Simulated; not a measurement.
# The cluster Li₃F₃: one molecule under many settings

Aim: run the cluster Li₃F₃ under a spread of inputs, and see what each costs and gives.

Computed with an electronic-structure code, Gaussian basis. Level: the settings change from run to run.

### Step 1. The geometry

An earlier r2SCAN-D4 in a triple-zeta def2 set relaxation fixed the geometry.

6 atoms, charge 0, spin multiplicity 1.

Atoms are counted from 1 here; the program's logs count them from 0.

Bond lengths: Li1–F4 1.709 Å, Li1–F5 1.709 Å, Li2–F5 1.709 Å, Li2–F6 1.709 Å, Li3–F4 1.709 Å, Li3–F6 1.709 Å. Angles: F4–Li1–F5 126.9°, F5–Li2–F6 127.1°, F4–Li3–F6 127.0°, Li1–F4–Li3 113.1°, Li1–F5–Li2 113.0°, Li2–F6–Li3 112.9°.

### Step 2. r2SCAN/STO-3G

This run has atoms shaken by 0.08 Å, a point charge of 2.00 e beside it, D3(BJ) with three-body dispersion.

The input, in.yaml:

```yaml
crystal:
  periodic: [false, false, false]
  atoms:
    - {symbol: Li, position_ang: [1.563028, 0.578831, 0.486907]}
    - {symbol: Li, position_ang: [-1.208202, -0.218277, 1.074473]}
    - {symbol: Li, position_ang: [-0.468221, -0.467696, -1.654503]}
    - {symbol: F, position_ang: [1.243250, 0.182438, -1.278667]}
    - {symbol: F, position_ang: [0.287723, 0.382700, 1.658827]}
    - {symbol: F, position_ang: [-1.654658, -0.466886, -0.565610]}
basis:
  gaussian: {orbitals: STO-3G, point_charges: [{charge: 2.00, position_ang: [5.106, 0.320, 0.046]}]}
hamiltonian: {xc: {name: r2SCAN}, dispersion: d3bjatm}
scf: {omitted_lower_state_checks: [starts]}
output: {forces: true}
```

Started as:

```bash
$ dft run in.yaml --threads 4 --pin off --events-out ev --progress --plain --max-ram 3916MiB
```

Standard output:

```text
Functional definition: r2SCAN
  name "r2SCAN"
  cite "Furness, Kaplan, Ning, Perdew & Sun, J. Phys. Chem. Lett. 11, 8208 (2020) doi:10.1021/acs.jpclett.0c02405"
  cite "Furness, Kaplan, Ning, Perdew & Sun, J. Phys. Chem. Lett. 11, 9248 (2020) doi:10.1021/acs.jpclett.0c03077"
  parent r2scan
  parameter k0 = 0.174
  parameter k1 = 0.065
  parameter a1 = 4.9479
  exchange = r2scan_x(k0 = k0, k1 = k1, a1 = a1)
  correlation = r2scan_c
these checks for a lower state are left out or cut short: starts
395 factors; integrals over basis functions are off by at most 1.2e-3 eV
mean field evaluation 1: about -8645.9218 eV, gradient 6.1e0 eV
mean field evaluation 2: about -8645.1459 eV, gradient 1.6e1 eV
mean field evaluation 4: about -8646.0924 eV, gradient 2.2e0 eV
mean field evaluation 8: about -8646.0101 eV, gradient 2.9e-1 eV
mean field evaluation 16: about -8646.0105 eV, gradient 1.3e-5 eV
a density is far from that of the atoms, so the factors are made again for it
452 factors; integrals over basis functions are off by at most 2.8e-5 eV
mean field -8646.01003335 eV, -317.7350082495 hartree, gradient 3.0e-5 eV, S^2 0.000000; 0 other end points of the search recorded, 0 dependent functions left out
the calculation of the forces begins
reference -8646.01004775 eV, -317.7350087789 hartree; 18, 18 occupied and 12, 12 virtual orbitals, 452 factors
Total energy: -8646.03610214 eV, -317.7359662597 hartree
Atom 0 at     1.563028     0.578831     0.486907 Å, force    -2.088894    -0.781722    -0.962834 eV/Å
Atom 1 at    -1.208202    -0.218277     1.074473 Å, force     0.160981     0.258460    -0.778983 eV/Å
Atom 2 at    -0.468221    -0.467696    -1.654503 Å, force     0.855704     0.659306     0.569319 eV/Å
Atom 3 at     1.243250     0.182438    -1.278667 Å, force    -0.865185    -0.051607     2.272821 eV/Å
Atom 4 at     0.287723     0.382700     1.658827 Å, force     0.898615    -0.257013    -2.283831 eV/Å
Atom 5 at    -1.654658    -0.466886    -0.565610 Å, force     1.593849     0.189392     1.179060 eV/Å
Dipole moment:    -0.833140    -0.205737    -0.133538 e Å
Checks for a lower state left out: starts
```

It took 1.2 s on 4 threads of Arm Neoverse V2, shared host.

Largest force 2.468 eV/Å, dipole 4.17 D.

### Step 3. rPW86-PBE/def2-mTZVP

Set apart from the defaults: multiplicity 3, D4 dispersion.

The input, in.yaml:

```yaml
crystal:
  periodic: [false, false, false]
  atoms:
    - {symbol: Li, position_ang: [1.500991, 0.478014, 0.478697]}
    - {symbol: Li, position_ang: [-1.221578, -0.093241, 1.096186]}
    - {symbol: Li, position_ang: [-0.278028, -0.384595, -1.575058]}
    - {symbol: F, position_ang: [1.311201, 0.100071, -1.176750]}
    - {symbol: F, position_ang: [0.298307, 0.412785, 1.690616]}
    - {symbol: F, position_ang: [-1.610892, -0.513033, -0.513691]}
basis:
  gaussian: {orbitals: def2-mTZVP}
magnetization: {spin_polarized: true, initial_magnetization: 2}
hamiltonian: {xc: {name: rPW86-PBE}, dispersion: d4}
scf: {omitted_lower_state_checks: [starts]}
```

The command is unchanged.

Standard output:

```text
Functional definition: rPW86-PBE
  name "rPW86-PBE"
  cite "Murray, Lee & Langreth, J. Chem. Theory Comput. 5, 2754 (2009) doi:10.1021/ct900365q"
  cite "Perdew, Burke & Ernzerhof, Phys. Rev. Lett. 77, 3865 (1996) doi:10.1103/PhysRevLett.77.3865"
  parent pbe
  exchange = rpw86_x
  correlation = pbe_c
these checks for a lower state are left out or cut short: starts
717 factors; their error is unknown
mean field evaluation 1: about -8778.8505 eV, gradient 4.7e1 eV
mean field evaluation 2: about -8689.1880 eV, gradient 1.6e2 eV
mean field evaluation 4: about -8777.3195 eV, gradient 4.6e1 eV
mean field evaluation 8: about -8786.1205 eV, gradient 3.7e-2 eV
mean field evaluation 16: about -8786.1218 eV, gradient 5.1e-5 eV
mean field -8786.12178933 eV, -322.8840203107 hartree, gradient 2.9e-6 eV, S^2 2.001232; 0 other end points of the search recorded, 0 dependent functions left out
reference -8786.12189586 eV, -322.8840242256 hartree; 19, 17 occupied and 62, 64 virtual orbitals, 717 factors
Total energy: -8786.17481703 eV, -322.8859690425 hartree
Checks for a lower state left out: starts
```

Wall time 7.5 s (4 threads of Arm Neoverse V2, shared host).

⟨S²⟩ 2.001.

### Step 4. SPW92/pcseg-2

This run has atoms shaken by 0.15 Å, density fitting with def2-universal-jkfit, a grid of angular degree 23, a point charge of -1.00 e beside it, the search for lower states set to off.

The input, in.yaml:

```yaml
crystal:
  periodic: [false, false, false]
  atoms:
    - {symbol: Li, position_ang: [1.488858, 0.676218, 0.597184]}
    - {symbol: Li, position_ang: [-1.209022, -0.218651, 1.075310]}
    - {symbol: Li, position_ang: [-0.182438, -0.355979, -1.250683]}
    - {symbol: F, position_ang: [0.995769, 0.075086, -1.295986]}
    - {symbol: F, position_ang: [0.182820, 0.583317, 1.544704]}
    - {symbol: F, position_ang: [-1.433381, -0.496298, -0.372953]}
basis:
  gaussian: {orbitals: pcseg-2, fitting: {mean_field: def2-universal-jkfit}, final_grid: {core_spheres: 8, valence_spheres: 7, degree: 23}, point_charges: [{charge: -1.00, position_ang: [4.631, 0.913, -0.109]}]}
hamiltonian: {xc: {name: SPW92}}
scf: {lower_state_search: off}
output: {forces: true}
```

Launched as before.

Standard output:

```text
Functional definition: SPW92
  name "SPW92"
  cite "Dirac, Proc. Camb. Phil. Soc. 26, 376 (1930) doi:10.1017/S0305004100016108"
  cite "Slater, Phys. Rev. 81, 385 (1951) doi:10.1103/PhysRev.81.385"
  cite "Perdew & Wang, Phys. Rev. B 45, 13244 (1992) doi:10.1103/PhysRevB.45.13244"
  exchange = slater_x
  correlation = pw_c
these checks for a lower state are left out or cut short: stability, starts, cluster_reference, orbital_swaps, neighbouring_geometries, increment
384 factors; integrals over basis functions are off by at most 7.7e-1 eV
mean field evaluation 1: about -8701.3318 eV, gradient 8.9e1 eV
mean field evaluation 2: about -8548.9622 eV, gradient 2.7e2 eV
mean field evaluation 4: about -8712.2364 eV, gradient 2.3e1 eV
mean field evaluation 8: about -8712.9092 eV, gradient 7.7e-2 eV
mean field evaluation 16: about -8712.9093 eV, gradient 4.4e-6 eV
mean field -8712.90933772 eV, -320.1935123392 hartree, gradient 4.4e-6 eV, S^2 0.000000; 0 other end points of the search recorded, 0 dependent functions left out
the calculation of the forces begins
reference -8712.90942158 eV, -320.1935154209 hartree; 18, 18 occupied and 117, 117 virtual orbitals, 384 factors
Total energy: -8712.90942158 eV, -320.1935154209 hartree
Atom 0 at     1.488858     0.676218     0.597184 Å, force     1.225918    -0.123748    -1.568088 eV/Å
Atom 1 at    -1.209022    -0.218651     1.075310 Å, force     0.514777     0.646719     2.394794 eV/Å
Atom 2 at    -0.182438    -0.355979    -1.250683 Å, force   -10.076496    -4.139059    -1.105881 eV/Å
Atom 3 at     0.995769     0.075086    -1.295986 Å, force    12.088959     4.611181     0.318554 eV/Å
Atom 4 at     0.182820     0.583317     1.544704 Å, force    -0.543059    -0.012662     0.844878 eV/Å
Atom 5 at    -1.433381    -0.496298    -0.372953 Å, force    -2.783366    -0.998859    -1.173793 eV/Å
Dipole moment:     0.439787     0.027153     0.457868 e Å
Checks for a lower state left out: stability, starts, cluster_reference, orbital_swaps, neighbouring_geometries, increment
```

It took 0.3 s on 4 threads of Arm Neoverse V2, shared host.

Largest force 12.942 eV/Å, dipole 3.05 D.

### Step 5. All runs side by side

| level | charge | multiplicity | geometry | functions | energy (eV) | time |
| --- | --- | --- | --- | --- | --- | --- |
| r2SCAN/STO-3G | 0 | 1 | shaken, point charge | 30 | -8646.036 | 1.2 s |
| rPW86-PBE/def2-mTZVP | 0 | 3 | relaxed | 81 | -8786.175 | 7.5 s |
| SPW92/pcseg-2 | 0 | 1 | shaken, point charge | 135 | -8712.909 | 0.3 s |

### Step 6. Summary of results

| quantity | value |
| --- | --- |
| runs | 3 |
| quickest | SPW92/pcseg-2, 0.3 s |
| slowest | rPW86-PBE/def2-mTZVP, 7.5 s |

**Reading.** The runs differ in state or geometry as well as level, so their energies can't be set against each other. Run time spans a factor of 25, from SPW92/pcseg-2 to rPW86-PBE/def2-mTZVP. The jobs differ in tasks and options as well as level.
